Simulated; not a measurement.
Runs of the program on Ge2Sb2Te5. Symmetry: Cm, No. 8, monoclinic system. The conventional cell has a = 13.678 Å, b = 6.132 Å, c = 9.672 Å, α = 90.00°, β = 134.93°, γ = 90.00°. Te (site symmetry m) has 2 Ge at 2.85 to 3.19 Å and 3 Sb at 3.07 to 3.14 Å as nearest neighbours. Te (site symmetry m) has 2 Sb at 2.95 to 3.20 Å and 3 Ge at 3.07 to 3.08 Å as nearest neighbours. Te (site symmetry m) has 3 Ge at 2.82 to 3.07 Å and 2 Sb at 3.14 to 3.19 Å as nearest neighbours. Around Te (site symmetry m) lie 2 Ge at 2.95 to 3.00 Å and 2 Sb at 3.02 to 3.06 Å. Around Te (site symmetry m) lie 3 Sb at 2.98 to 3.07 Å and 2 Ge at 3.05 to 3.20 Å. Sb (site symmetry m) has 6 Te at 2.95 to 3.19 Å as nearest neighbours. Sb (site symmetry m) has 6 Te at 2.98 to 3.20 Å as nearest neighbours. Ge (site symmetry m) has 6 Te at 2.82 to 3.19 Å as nearest neighbours. The cell comes from a database or a generator and needn't be the stable form of this composition.

```csv
task,level,cell,k mesh,smearing,points for each segment of the path,target pressure (GPa),gap on the mesh (eV),pressure (GPa),relaxed volume (Å³/atom),largest force (eV/Å)
single point,PBE,as given,4 × 4 × 3,fermi-dirac 0.05 eV,-,-,0.06,-0.1,-,(a)
relaxation of cell and atoms,BLYP+D4,relaxed,5 × 5 × 4,fermi-dirac 0.05 eV,-,-,0.25,0.0,31.82,0.01
band structure,PBE,as given,5 × 5 × 4,fermi-dirac 0.05 eV,10,-,0.26,-0.1,-,0.20
single point,PBE,as given,5 × 5 × 4,gaussian 0.015 eV,-,-,0.26,-0.1,-,0.20
relaxation of cell and atoms,PBE,relaxed to 10 GPa,4 × 4 × 3,fermi-dirac 0.05 eV,-,10,none,10.0,-,0.01
relaxation of cell and atoms,PBE,relaxed,5 × 5 × 4,fermi-dirac 0.05 eV,-,-,(b),0.0,32.24,0.01
single point,PBE,as given,5 × 5 × 4,gaussian 0.011 eV,-,-,0.26,-0.1,-,0.20
```

Alike in all rows: potentials or basis built-in PAW; no spin polarisation; cutoff (eV) 420.

Fill in the values left out.

(a) 0.16; (b) 0.23.

Caveats: spin-orbit coupling is left out, which moves the levels of the heavy elements (some runs); odd divisions of the mesh miss points on the zone boundary, where band edges often lie, so the gap on the mesh can be too wide (some runs); the plane-wave basis is chosen anew once the cell has moved, so the energies of steps on either side of that aren't comparable (some runs); the PAW data sets come from PBE, with cores solved anew for the run's functional, which leaves a small shift of forces and pressure (some runs); the k mesh misses the band edges, so the gap on the mesh is wider than the one along the path (some runs); the volume moved by over 15 % (some runs).

A k mesh can miss the band edges, and the runs leave out spin-orbit coupling on Ge, Sb, Te.

A gap of «none» marks a metal or a gap under the smearing width.

Wall times with 9 atoms in the input: PBE single point (3 runs), 18 to 32 s each; PBE band structure, 70 s; PBE cell relaxation (2 runs), 2 to 9.1 min each; BLYP+D4 cell relaxation, 9.3 min. They ran on 4 threads of Arm Neoverse V1. Launch command: `dft run input.yaml --threads 4 --pin off --max-ram 11264MiB --backend cpu --events-out ev --progress --plain --runs-dir out`. The times give a sense of scale, and aren't a controlled comparison. The hosts were shared with other jobs. The program was a development build.
